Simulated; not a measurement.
# Ta2S2N: one candidate of a structure search, part 2 of 3

The task: take a trial cell of Ta2S2N to zero force and stress.

DFT PBE, scalar-relativistic, plane waves, PAW. Earlier steps stand in the parts before.

### Step 4. Coarse relaxation

The input, input.yaml:

```yaml
crystal:
  lattice:
    - [4.457063, 0.0, 0.0]
    - [0.0, 4.457063, 0.0]
    - [0.0, 0.0, 18.0]
  atoms:
    - { symbol: Ta, position: [0.0, 0.5, 0.5] }
    - { symbol: Ta, position: [0.5, 0.0, 0.5] }
    - { symbol: S, position: [0.5, 0.5, 0.40291673] }
    - { symbol: S, position: [0.5, 0.5, 0.59708327] }
    - { symbol: "N", position: [0.0, 0.0, 0.5] }
  periodic: [true, true, false]
basis:
  ecutwfc: 420
kpoints:
  mp_grid: { grid: [4, 4, 1] }
hamiltonian:
  xc: pbe
scf:
  occupations: { method: gaussian, width: 0.1 }
  lower_state_search: "off"
output:
  forces: true
  stress: true
  eigenvalues: true
relax:
  adjacent_minimum: "off"
  f_tol: 0.04
  max_steps: 70
  cell: { stress_2d_tol: 0.16 }
```

On the command line:

```
> dft run input.yaml --threads 1 --pin off --max-ram 2048MiB --backend cpu --events-out ev --progress --plain --runs-dir out
```

Output:

```text
Warning: crystal.periodic: the lattice vector that does not repeat stood 0.000° off the slab's normal, 18.000 Å along it as the deck builds it. The run solves the slab on a vector along the normal, 30.790 Å long, with every atom where it was (on the deck's vector they left 14.51 Å outside them, and the widest stretch free of ions among them is 1.75 Å). A fractional position that the run reports is one of the run's cell, which starts as this one, and not of the deck's: it goes into a deck with that cell's vectors. The slab on that cell runs as it stands in a deck that lists each atom with its symbol and moment, types crystal.periodic and leaves out crystal.checkpoint, crystal.saddle_side, crystal.structure_sha256, crystal.space_group, crystal.setting, crystal.reduce_to_primitive, crystal.supercell, crystal.defects and each atom's wyckoff. Where those keys changed the vectors of the plane, lay the indices of each lattice_plane and lattice_line anew on these rows. Along the normal they count this vector already. An outside_sphere can name other atoms there (type this run's as sites). In the order of the run's atom list the slab is: crystal.lattice: [[4.457063, 0.0, 0.0], [0.0, 4.457063, 0.0], [0.0, 0.0, 30.789995440000002]]; position: [0.0, 0.5, 0.2923027389704609]; position: [0.5, 0.0, 0.2923027389704609]; position: [0.5, 0.5, 0.23554732751204333]; position: [0.5, 0.5, 0.34905815042887844]; position: [0.0, 0.0, 0.2923027389704609];
Warning: RAYON_NUM_THREADS=1 ignored (pool sized by the plan → 1); use --threads N
crystal.periodic: the lattice vector that does not repeat stood 0.000° off the slab's normal, 18.000 Å along it as the deck builds it. The run solves the slab on a vector along the normal, 30.790 Å long, with every atom where it was (on the deck's vector they left 14.51 Å outside them, and the widest stretch free of ions among them is 1.75 Å). A fractional position that the run reports is one of the run's cell, which starts as this one, and not of the deck's: it goes into a deck with that cell's vectors. The slab on that cell runs as it stands in a deck that lists each atom with its symbol and moment, types crystal.periodic and leaves out crystal.checkpoint, crystal.saddle_side, crystal.structure_sha256, crystal.space_group, crystal.setting, crystal.reduce_to_primitive, crystal.supercell, crystal.defects and each atom's wyckoff. Where those keys changed the vectors of the plane, lay the indices of each lattice_plane and lattice_line anew on these rows. Along the normal they count this vector already. An outside_sphere can name other atoms there (type this run's as sites). In the order of the run's atom list the slab is: crystal.lattice: [[4.457063, 0.0, 0.0], [0.0, 4.457063, 0.0], [0.0, 0.0, 30.789995440000002]]; position: [0.0, 0.5, 0.2923027389704609]; position: [0.5, 0.0, 0.2923027389704609]; position: [0.5, 0.5, 0.23554732751204333]; position: [0.5, 0.5, 0.34905815042887844]; position: [0.0, 0.0, 0.2923027389704609];
Engine: dft, aarch64-unknown-linux-gnu
Pseudopotentials: kind: paw
Pseudopotential: Ta, paw, valence charge 13, recommended cutoff 420 eV (normal), Ta.paw
Pseudopotential: S, paw, valence charge 6, recommended cutoff 420 eV (normal), S.paw
Pseudopotential: N, paw, valence charge 5, recommended cutoff 420 eV (normal), N.paw
Functional definition: PBE
  parameter kappa = 0.804
  parameter beta = 0.06672455060314922
  exchange = pbe_x(kappa = kappa, mu = beta*pi^2/3)
  correlation = pbe_c(beta = beta)
Crystal: 5 atoms, lattice volume = 611.656 Å³
Basis set: ecut = 420 eV, 12087 PW (Γ), exchange–correlation on 60×60×432 points (8 copies of the dense FFT grid, shifted against one another)
Bands: 27, of which v1, the nominal top of the filled ones, is band 22 counted from 1 (21 counted from 0)
Symmetry: 16 space group operations
Space group: P4/mmm (ITA 123), of the structure as read, at distance tolerance 8.5e-5 Å
k-points: 6 of 16
Non-local potential: Ta, projectors of the file, l = 0: 3, l = 1: 2, l = 2: 2, l = 3: 1
Non-local potential: S, projectors of the file, l = 0: 2, l = 1: 2, l = 2: 2
Non-local potential: N, projectors of the file, l = 0: 2, l = 1: 2, l = 2: 1
PAW form: soft (Blöchl's): semilocal exchange-correlation on the pseudo side does not see the compensation charge
PAW one-centre angular grid: Ta, 590 points (default); XC on 64 Gauss nodes
PAW one-centre angular grid: S, 110 points (default); XC on 64 Gauss nodes
PAW one-centre angular grid: N, 110 points (default); XC on 64 Gauss nodes
Initial density: superposition of atomic densities (neutral atoms: chi_scale 0, normalization atom), corrected by the library's trained network
Initial wavefunctions: pseudopotential atomic-orbital guess
Functional: x = pbe(κ = 0.804, μ = 0.2195149727645171), c = pbe(β = 0.06672455060314922)
SCF iter   1: F=—  HF=-22054.483502 eV  |F-HF|=—  |Δ(HF+E_count)|=         —  Δρ=3.15e-3  dr2=1.08e-1  ethr=1.77e-3  ⟨swp⟩=11.0  Hψ=1129  notcnv=0
preconditioner: auto → LDOS  [insulator: Δε(μ)=0.193 eV  Ē_g=7.031 eV  σ=0.100 eV  W_gap=0.82  n_scr=60 (ndim 8)  ℏωp=7.8 eV  f_vac=0.790  D(μ)=2.24/eV (n_scr^D=6)  ε∞_Penn≈2.2  β→1.0]
SCF iter   2: F=—  HF=-22054.478063 eV  |F-HF|=—  |Δ(HF+E_count)|=   5.44e-3  Δρ=2.81e-3  dr2=6.63e-2  ethr=2.51e-4  ⟨swp⟩=3.3  Hψ=413  notcnv=0  defer=4
SCF iter   3: F=—  HF=-22054.470072 eV  |F-HF|=—  |Δ(HF+E_count)|=   7.99e-3  Δρ=1.43e-3  dr2=1.58e-2  ethr=1.54e-4  ⟨swp⟩=2.2  Hψ=265  notcnv=0  defer=4
SCF iter   4: F=—  HF=-22054.467270 eV  |F-HF|=—  |Δ(HF+E_count)|=   2.80e-3  Δρ=2.94e-4  dr2=1.10e-3  ethr=3.67e-5  ⟨swp⟩=2.8  Hψ=296  notcnv=0  defer=4
SCF iter   5: F=—  HF=-22054.467192 eV  |F-HF|=—  |Δ(HF+E_count)|=   7.74e-5  Δρ=1.21e-4  dr2=6.56e-5  ethr=2.55e-6  ⟨swp⟩=3.0  Hψ=296  notcnv=0  defer=4
SCF iter   6: F=—  HF=-22054.467473 eV  |F-HF|=—  |Δ(HF+E_count)|=   2.80e-4  Δρ=3.07e-5  dr2=5.84e-6  ethr=1.53e-7  ⟨swp⟩=3.3  Hψ=347  notcnv=0  defer=4
SCF iter   7: F=—  HF=-22054.467479 eV  |F-HF|=—  |Δ(HF+E_count)|=   6.07e-6  Δρ=6.64e-6  dr2=5.94e-7  ethr=1.36e-8  ⟨swp⟩=2.8  Hψ=310  notcnv=0  defer=4
SCF iter   8: F=-22054.467479 eV  HF=-22054.467479 eV  |F-HF|=1.33e-7  |Δ(HF+E_count)|=   2.96e-7  Δρ=2.00e-6  dr2=2.44e-8  ethr=2.33e-10  ⟨swp⟩=16.5  Hψ=1075  notcnv=0
SCF 1 converged in 8 iterations: F = -22054.467479 eV  dr2 = 2.44e-8
relax step   1: F+E_penalty+E_count = -22054.46747903 eV  Δ(F+E_penalty+E_count) = +0.000e0 eV  max|allowed force component| = 2.171e0 eV/Å  Δτ_max = 0.0000 Å  P = -15.914 N/m  Ω = 611.656 Å³  fix = [c, alpha, beta]  reactions: c -0.000 N/m  (8 SCF iters, dr2 threshold 1.00e-7 eV, accepted)
Crystal: 5 atoms, lattice volume = 578.405 Å³
Basis set: ecut = 420 eV, 11311 PW (Γ), exchange–correlation on 60×60×432 points (8 copies of the dense FFT grid, shifted against one another)
Initial density: handed on by an earlier stage of this run
Initial wavefunctions: those handed on with the density
iter 1 solved again at ethr=6.68e-4 eV; its pass at ethr=3.10e-3 eV (dr2=2.87e-1 eV) is discarded
SCF iter   1: F=—  HF=-22055.938222 eV  |F-HF|=—  |Δ(HF+E_count)|=         —  Δρ=4.85e-3  dr2=2.93e-1  ethr=6.68e-4  ⟨swp⟩=2.0  Hψ=1301  notcnv=0
preconditioner: auto → LDOS  [insulator: Δε(μ)=0.124 eV  Ē_g=7.527 eV  σ=0.100 eV  W_gap=0.62  n_scr=52 (ndim 8)  ℏωp=8.0 eV  f_vac=0.793  D(μ)=4.08/eV (n_scr^D=10)  ε∞_Penn≈2.1  β→1.0]
SCF iter   2: F=—  HF=-22055.938709 eV  |F-HF|=—  |Δ(HF+E_count)|=   4.87e-4  Δρ=7.33e-3  dr2=3.73e-1  ethr=6.68e-4  ⟨swp⟩=3.5  Hψ=351  notcnv=0
SCF iter   3: F=—  HF=-22055.865529 eV  |F-HF|=—  |Δ(HF+E_count)|=   7.32e-2  Δρ=1.24e-3  dr2=7.79e-3  ethr=6.68e-4  ⟨swp⟩=3.0  Hψ=385  notcnv=0  defer=3
SCF iter   4: F=—  HF=-22055.866848 eV  |F-HF|=—  |Δ(HF+E_count)|=   1.32e-3  Δρ=5.25e-4  dr2=3.00e-3  ethr=1.81e-5  ⟨swp⟩=3.3  Hψ=328  notcnv=0  defer=3
SCF iter   5: F=—  HF=-22055.867127 eV  |F-HF|=—  |Δ(HF+E_count)|=   2.79e-4  Δρ=2.65e-4  dr2=8.17e-4  ethr=6.98e-6  ⟨swp⟩=2.8  Hψ=269  notcnv=0  defer=3
SCF iter   6: F=—  HF=-22055.867168 eV  |F-HF|=—  |Δ(HF+E_count)|=   4.05e-5  Δρ=1.11e-4  dr2=9.26e-5  ethr=1.90e-6  ⟨swp⟩=3.0  Hψ=272  notcnv=0  defer=3
SCF iter   7: F=—  HF=-22055.867667 eV  |F-HF|=—  |Δ(HF+E_count)|=   4.99e-4  Δρ=3.36e-5  dr2=8.02e-6  ethr=2.15e-7  ⟨swp⟩=3.2  Hψ=350  notcnv=0  defer=3
SCF iter   8: F=—  HF=-22055.867672 eV  |F-HF|=—  |Δ(HF+E_count)|=   5.24e-6  Δρ=1.06e-5  dr2=9.54e-7  ethr=1.86e-8  ⟨swp⟩=3.5  Hψ=356  notcnv=0  defer=3
iter 9 did not close the SCF: its close was put off until two iterations running show no level that it waits for move by more than its bar (scf_convergence_deferred on its scf_iter line)
SCF iter   9: F=-22055.867673 eV  HF=-22055.867673 eV  |F-HF|=2.31e-7  |Δ(HF+E_count)|=   1.13e-6  Δρ=2.90e-6  dr2=5.35e-8  ethr=1.16e-9  ⟨swp⟩=15.2  Hψ=1022  notcnv=0
iter 10 did not close the SCF: its close was put off until two iterations running show no level that it waits for move by more than its bar (scf_convergence_deferred on its scf_iter line)
SCF iter  10: F=-22055.867673 eV  HF=-22055.867673 eV  |F-HF|=3.29e-8  |Δ(HF+E_count)|=   2.24e-7  Δρ=8.82e-7  dr2=3.55e-9  ethr=1.24e-10  ⟨swp⟩=4.2  Hψ=704  notcnv=0
SCF iter  11: F=-22055.867673 eV  HF=-22055.867673 eV  |F-HF|=5.78e-9  |Δ(HF+E_count)|=   2.78e-8  Δρ=4.24e-7  dr2=1.09e-9  ethr=8.25e-12  ⟨swp⟩=3.5  Hψ=640  notcnv=0
SCF 2 converged in 11 iterations: F = -22055.867673 eV  dr2 = 1.09e-9
relax step   2: F+E_penalty+E_count = -22055.86767348 eV  Δ(F+E_penalty+E_count) = -1.400e0 eV  max|allowed force component| = 2.363e-1 eV/Å  Δτ_max = 0.1917 Å  P = -10.541 N/m  Ω = 578.405 Å³  energy of the carried Pulay correction = +3.907e-3 eV  fix = [c, alpha, beta]  reactions: c -0.000 N/m  (11 SCF iters, dr2 threshold 5.00e-7 eV, accepted)
Crystal: 5 atoms, lattice volume = 521.830 Å³
Basis set: ecut = 420 eV, 10207 PW (Γ), exchange–correlation on 60×60×432 points (8 copies of the dense FFT grid, shifted against one another)
iter 1 solved again at ethr=1.11e-3 eV; its pass at ethr=3.10e-3 eV (dr2=4.79e-1 eV) is discarded
SCF iter   1: F=—  HF=-22056.617608 eV  |F-HF|=—  |Δ(HF+E_count)|=         —  Δρ=7.46e-3  dr2=4.86e-1  ethr=1.11e-3  ⟨swp⟩=1.8  Hψ=1280  notcnv=0
preconditioner: auto → LDOS  [insulator: Δε(μ)=0.179 eV  Ē_g=8.203 eV  σ=0.100 eV  W_gap=0.52  n_scr=52 (ndim 8)  ℏωp=8.4 eV  f_vac=0.787  D(μ)=3.32/eV (n_scr^D=10)  ε∞_Penn≈2.1  β→1.0]
SCF iter   2: F=—  HF=-22056.942784 eV  |F-HF|=—  |Δ(HF+E_count)|=   3.25e-1  Δρ=1.75e-2  dr2=1.95e0  ethr=1.11e-3  ⟨swp⟩=5.5  Hψ=459  notcnv=0  recentre
SCF iter   3: F=—  HF=-22056.502812 eV  |F-HF|=—  |Δ(HF+E_count)|=   4.40e-1  Δρ=1.79e-3  dr2=2.79e-2  ethr=1.11e-3  ⟨swp⟩=4.0  Hψ=444  notcnv=0  defer=4
SCF iter   4: F=—  HF=-22056.498032 eV  |F-HF|=—  |Δ(HF+E_count)|=   4.78e-3  Δρ=4.21e-4  dr2=1.36e-3  ethr=6.50e-5  ⟨swp⟩=3.0  Hψ=341  notcnv=0  defer=4
SCF iter   5: F=—  HF=-22056.498242 eV  |F-HF|=—  |Δ(HF+E_count)|=   2.10e-4  Δρ=1.93e-4  dr2=2.24e-4  ethr=3.15e-6  ⟨swp⟩=3.3  Hψ=314  notcnv=0  defer=4
SCF iter   6: F=—  HF=-22056.498646 eV  |F-HF|=—  |Δ(HF+E_count)|=   4.04e-4  Δρ=7.69e-5  dr2=3.24e-5  ethr=5.21e-7  ⟨swp⟩=3.2  Hψ=320  notcnv=0  defer=4
SCF iter   7: F=—  HF=-22056.498650 eV  |F-HF|=—  |Δ(HF+E_count)|=   4.04e-6  Δρ=2.43e-5  dr2=2.88e-6  ethr=7.53e-8  ⟨swp⟩=3.0  Hψ=315  notcnv=0  defer=4
SCF iter   8: F=—  HF=-22056.498653 eV  |F-HF|=—  |Δ(HF+E_count)|=   2.43e-6  Δρ=1.26e-5  dr2=6.01e-7  ethr=1.16e-9  ⟨swp⟩=19.7  Hψ=1215  notcnv=0
SCF iter   9: F=-22056.498653 eV  HF=-22056.498653 eV  |F-HF|=7.46e-8  |Δ(HF+E_count)|=   2.01e-7  Δρ=2.70e-6  dr2=3.66e-8  ethr=1.16e-9  ⟨swp⟩=6.7  Hψ=677  notcnv=0
SCF 3 converged in 9 iterations: F = -22056.498653 eV  dr2 = 3.66e-8
relax step   3: F+E_penalty+E_count = -22056.49865302 eV  Δ(F+E_penalty+E_count) = -6.310e-1 eV  max|allowed force component| = 8.899e-3 eV/Å  Δτ_max = 0.0562 Å  P = +0.520 N/m  Ω = 521.830 Å³  energy of the carried Pulay correction = +1.108e-2 eV  fix = [c, alpha, beta]  reactions: c +0.000 N/m  (9 SCF iters, dr2 threshold 5.00e-7 eV, accepted)
[... 11 lines left out ...]
relax step   4: F+E_penalty+E_count = -22056.49930171 eV  Δ(F+E_penalty+E_count) = -6.487e-4 eV  max|allowed force component| = 1.073e-3 eV/Å  Δτ_max = 0.0028 Å  P = -0.119 N/m  Ω = 524.314 Å³  energy of the carried Pulay correction = +1.075e-2 eV  fix = [c, alpha, beta]  reactions: c -0.000 N/m  (6 SCF iters, dr2 threshold 3.71e-7 eV, accepted)
[... 11 lines left out ...]
relax step   5: F+E_penalty+E_count = -22056.49441599 eV  Δ(F+E_penalty+E_count) = +4.886e-3 eV  max|allowed force component| = 8.749e-4 eV/Å  Δτ_max = 0.0000 Å  P = -0.177 N/m  Ω = 524.314 Å³  fix = [c, alpha, beta]  reactions: c -0.000 N/m  stress off target by 1.77e-1 N/m on what of the cell is left free  SCF on the basis re-selected at this cell (its energy is not comparable with the rows above)  (7 SCF iters)
[... 11 lines left out ...]
relax step   6: F+E_penalty+E_count = -22056.49463710 eV  Δ(F+E_penalty+E_count) = -2.211e-4 eV  max|allowed force component| = 7.655e-4 eV/Å  Δτ_max = 0.0009 Å  P = -0.003 N/m  Ω = 523.627 Å³  energy of the carried Pulay correction = +9.609e-5 eV  fix = [c, alpha, beta]  reactions: c -0.000 N/m  (6 SCF iters, dr2 threshold 4.29e-8 eV, accepted)
iter 1 solved again at ethr=6.25e-8 eV; its pass at ethr=3.10e-3 eV (dr2=2.69e-5 eV) is discarded
SCF iter   1: F=—  HF=-22056.494016 eV  |F-HF|=—  |Δ(HF+E_count)|=         —  Δρ=3.71e-6  dr2=3.93e-8  ethr=6.25e-8  ⟨swp⟩=7.5  Hψ=2136  notcnv=0
preconditioner: auto → LDOS  [insulator: Δε(μ)=0.182 eV  Ē_g=8.126 eV  σ=0.100 eV  W_gap=0.60  n_scr=52 (ndim 8)  ℏωp=8.4 eV  f_vac=0.790  D(μ)=4.00/eV (n_scr^D=10)  ε∞_Penn≈2.1  β→1.0]
SCF iter   2: F=—  HF=-22056.494586 eV  |F-HF|=—  |Δ(HF+E_count)|=   5.70e-4  Δρ=6.19e-6  dr2=2.15e-7  ethr=9.14e-11  ⟨swp⟩=5.8  Hψ=628  notcnv=0
SCF iter   3: F=—  HF=-22056.494586 eV  |F-HF|=—  |Δ(HF+E_count)|=   2.88e-8  Δρ=1.79e-6  dr2=5.47e-9  ethr=9.14e-11  ⟨swp⟩=3.2  Hψ=298  notcnv=0
SCF iter   4: F=—  HF=-22056.494586 eV  |F-HF|=—  |Δ(HF+E_count)|=   2.99e-9  Δρ=1.02e-6  dr2=3.40e-9  ethr=1.27e-11  ⟨swp⟩=3.2  Hψ=309  notcnv=0
SCF iter   5: F=—  HF=-22056.494586 eV  |F-HF|=—  |Δ(HF+E_count)|=   4.43e-9  Δρ=8.20e-7  dr2=2.34e-9  ethr=7.90e-12  ⟨swp⟩=3.2  Hψ=334  notcnv=0
SCF iter   6: F=—  HF=-22056.494586 eV  |F-HF|=—  |Δ(HF+E_count)|=   2.29e-9  Δρ=3.74e-7  dr2=4.47e-10  ethr=5.44e-12  ⟨swp⟩=2.2  Hψ=227  notcnv=0
SCF iter   7: F=-22056.494586 eV  HF=-22056.494586 eV  |F-HF|=2.18e-11  |Δ(HF+E_count)|=  1.16e-10  Δρ=8.15e-8  dr2=1.78e-11  ethr=1.00e-12  ⟨swp⟩=11.8  Hψ=896  notcnv=0
SCF 7 converged in 7 iterations: F = -22056.494586 eV  dr2 = 1.78e-11
relax step   7: F+E_penalty+E_count = -22056.49458618 eV  Δ(F+E_penalty+E_count) = +5.092e-5 eV  max|allowed force component| = 7.924e-4 eV/Å  Δτ_max = 0.0000 Å  P = -0.003 N/m  Ω = 523.627 Å³  fix = [c, alpha, beta]  reactions: c -0.000 N/m  stress off target by 3.20e-3 N/m on what of the cell is left free  SCF on the basis re-selected at this cell (its energy is not comparable with the rows above)  (7 SCF iters)
basis re-selected at this cell: Δ(F+E_penalty+E_count) = +5.092e-5 eV, ΔP = -0.000 N/m vs the last step (what re-selecting the basis moved, of the pressure what is left beyond the Pulay correction that the steps carried, after the strain that the cell walked since its last selection, with what the two solves' SCF thresholds leave and, on support functions, any second-order correction that the steps lacked; it is no measure of the basis error at this ecutwfc). This SCF's stress stands 3.20e-3 N/m from its target on what of the cell is left free (relax.cell.stress_2d_tol is 1.60e-1 N/m) and its largest allowed force component is 7.92e-4 eV/Å (relax.f_tol is 4.00e-2 eV/Å): within both
SCF converged after 7 iterations
Free energy (F): -22056.494586 eV
Harris-Foulkes:  -22056.494586 eV  (|F-HF|=2.18e-11)
Internal energy: -22056.474573 eV  (E = F + TS)
E sigma→0 (E₀):  -22056.484579 eV
Entropy (-TS):   -0.020013 eV (-4.003 meV/atom)
Fermi energy:    -4.979145 eV
--- Per-component energies (eV) ---
  E_band       = -1075.256075
  E_kinetic    = 1076.678650
  E_local      = -66522.976611  (includes V_loc(G=0)·N_el)
  E_nonlocal   = 131.262343
  E_hartree    = 32576.835055
  E_xc         = -690.507998
  E_vxc        = -658.261626  (∫ρ·V_xc dr)
  E_paw        = -18121.530379  (= ΣΔE_a)
  E_vpaw       = -255.629220  (= ΣTr[D̂ρ^β])
  E_aug_tail   = 0.000398  (compensation charges beyond the density's cutoff)
  E_ewald      = 29493.763970
  E_smearing   = -0.020013  (= −TS)
  E_closure    = -0.000000  (closes the sum)
  Σ components = -22056.494586   (vs F -22056.494586, Δ=0.00e0)
--- Forces (eV/Å), atoms counted from 1 ---
  atom   1  Ta     0.00000000     0.00000000     0.00000000
  atom   2  Ta     0.00000000     0.00000000     0.00000000
  atom   3  S     -0.00000000     0.00000000    -0.00079241
  atom   4  S      0.00000000     0.00000000     0.00079241
  atom   5  N     -0.00000000    -0.00000000     0.00000000
  max |Σ_I F_I| component: 3.23e-27 eV/Å
--- 2D stress c σ (N/m, compression-positive) ---
       -0.003203      -0.000000      -0.000000
       -0.000000      -0.003203       0.000000
       -0.000000       0.000000      -0.000000
  P = ½ c Tr σ = -0.0032 N/m
--- Band table (eV; the first three rows and the last of 6) ---
  k-point 0: bands = ["-73.6393", "-73.5564", "-40.4362", "-40.4362", "-40.3635", "-40.2003", "-39.7802", "-39.7802", "-21.2576", "-18.9998", "-17.7717", "-10.9524", "-9.8170", "-9.8170", "-8.6315", "-8.6315", "-8.2451", "-8.1332", "-7.0105", "-7.0105", "-6.9680", "-5.2403", "-4.6494", "-3.8239", "-3.8239", "-1.7024", "-1.5988"]
  k-point 1: bands = ["-73.6271", "-73.5685", "-40.3729", "-40.3533", "-40.3383", "-40.2228", "-39.8880", "-39.8700", "-20.7010", "-18.7739", "-17.8586", "-10.5641", "-10.1513", "-10.0994", "-9.6290", "-9.0456", "-8.9500", "-8.5090", "-8.0655", "-6.8389", "-5.7392", "-4.9999", "-4.4390", "-4.0362", "-3.0028", "-1.9622", "-1.6311"]
  k-point 2: bands = ["-73.5978", "-73.5977", "-40.2799", "-40.2785", "-40.2567", "-40.2115", "-40.0483", "-40.0189", "-19.9940", "-18.5682", "-17.9435", "-11.6521", "-10.3609", "-10.3230", "-9.8739", "-9.4088", "-9.2024", "-8.5784", "-7.7223", "-7.2529", "-5.0305", "-4.8180", "-4.7660", "-4.1156", "-2.3780", "-1.9345", "-1.4130"]
  k-point 5: bands = ["-73.5974", "-73.5974", "-40.7101", "-40.4280", "-40.2756", "-40.2756", "-39.7654", "-39.6416", "-18.7291", "-18.1450", "-18.0179", "-12.7883", "-12.7883", "-10.4956", "-10.0463", "-10.0463", "-8.7244", "-8.4527", "-8.4527", "-8.1452", "-5.6070", "-5.6070", "-3.2183", "-2.2228", "-1.3969", "-1.0939", "-1.0939"]
--- Relaxed structure (5 steps of the walk, 5 accepted, 2 SCFs on fresh bases) ---
  F+E_penalty+E_count = -22056.49458618 eV   max|allowed force component| = 7.924e-4 eV/Å   (the final SCF, on the basis selected at the relaxed cell)
  cell:  # Å, volume = 523.6265 Å³
    - [4.123879790309992, 1.9229329413063274e-33, -8.394452779114156e-115]
    - [1.9229329413063274e-33, 4.123879790309992, 3.720806654274882e-114]
    - [-5.799001781895841e-114, 2.5703836790784714e-113, 30.789995440000002]
  atoms:
    - { symbol: Ta, position: [5.500891866937224e-33, 0.5, 0.2923027389704609] }
    - { symbol: Ta, position: [0.5, 6.233697947737234e-35, 0.2923027389704609] }
    - { symbol: S, position: [0.5, 0.5, 0.24001181089713616] }
    - { symbol: S, position: [0.5, 0.5, 0.3445936670437856] }
    - { symbol: N, position: [3.254355320370054e-33, 4.1944801218824285e-35, 0.2923027389704609] }
```

Wall time 54 s (1 thread of Arm Neoverse V2, shared host); peak memory 0.63 GiB.

Relaxation path:

| step | energy from step 1 (eV/cell) | largest force component (eV/Å) | area (Å²) |
| --- | --- | --- | --- |
| 1 | 0.0000 | 2.1715 | 19.865 |
| 2 | -1.4002 | 0.2363 | 18.785 |
| 3 | -2.0312 | 0.0089 | 16.948 |
| 4 | -2.0318 | 0.0011 | 17.029 |
| 5 | -2.0269 | 0.0009 | 17.029 |
| 6 | -2.0272 | 0.0008 | 17.006 |
| 7 | -2.0271 | 0.0008 | 17.006 |

Step 1 is the start. The plane-wave basis is chosen anew at steps 5, 7, where the geometry repeats and the energy can jump. The program itself set the box along c to 30.8 Å, to cut off the images.

|  | before | after |
| --- | --- | --- |
| a (Å) | 4.457 | 4.124 |
| b (Å) | 4.457 | 4.124 |
| γ (°) | 90.0 | 90.0 |
| area (Å²/atom) | 3.97 | 3.40 |
| thickness between outermost nuclei (Å) | 3.49 | 3.22 |
| shortest distance (Å) | 2.229 | 2.062 |
| layer group | p4/mmm (No. 61) | p4/mmm (No. 61) |

(Continued in part 3 of 3.)
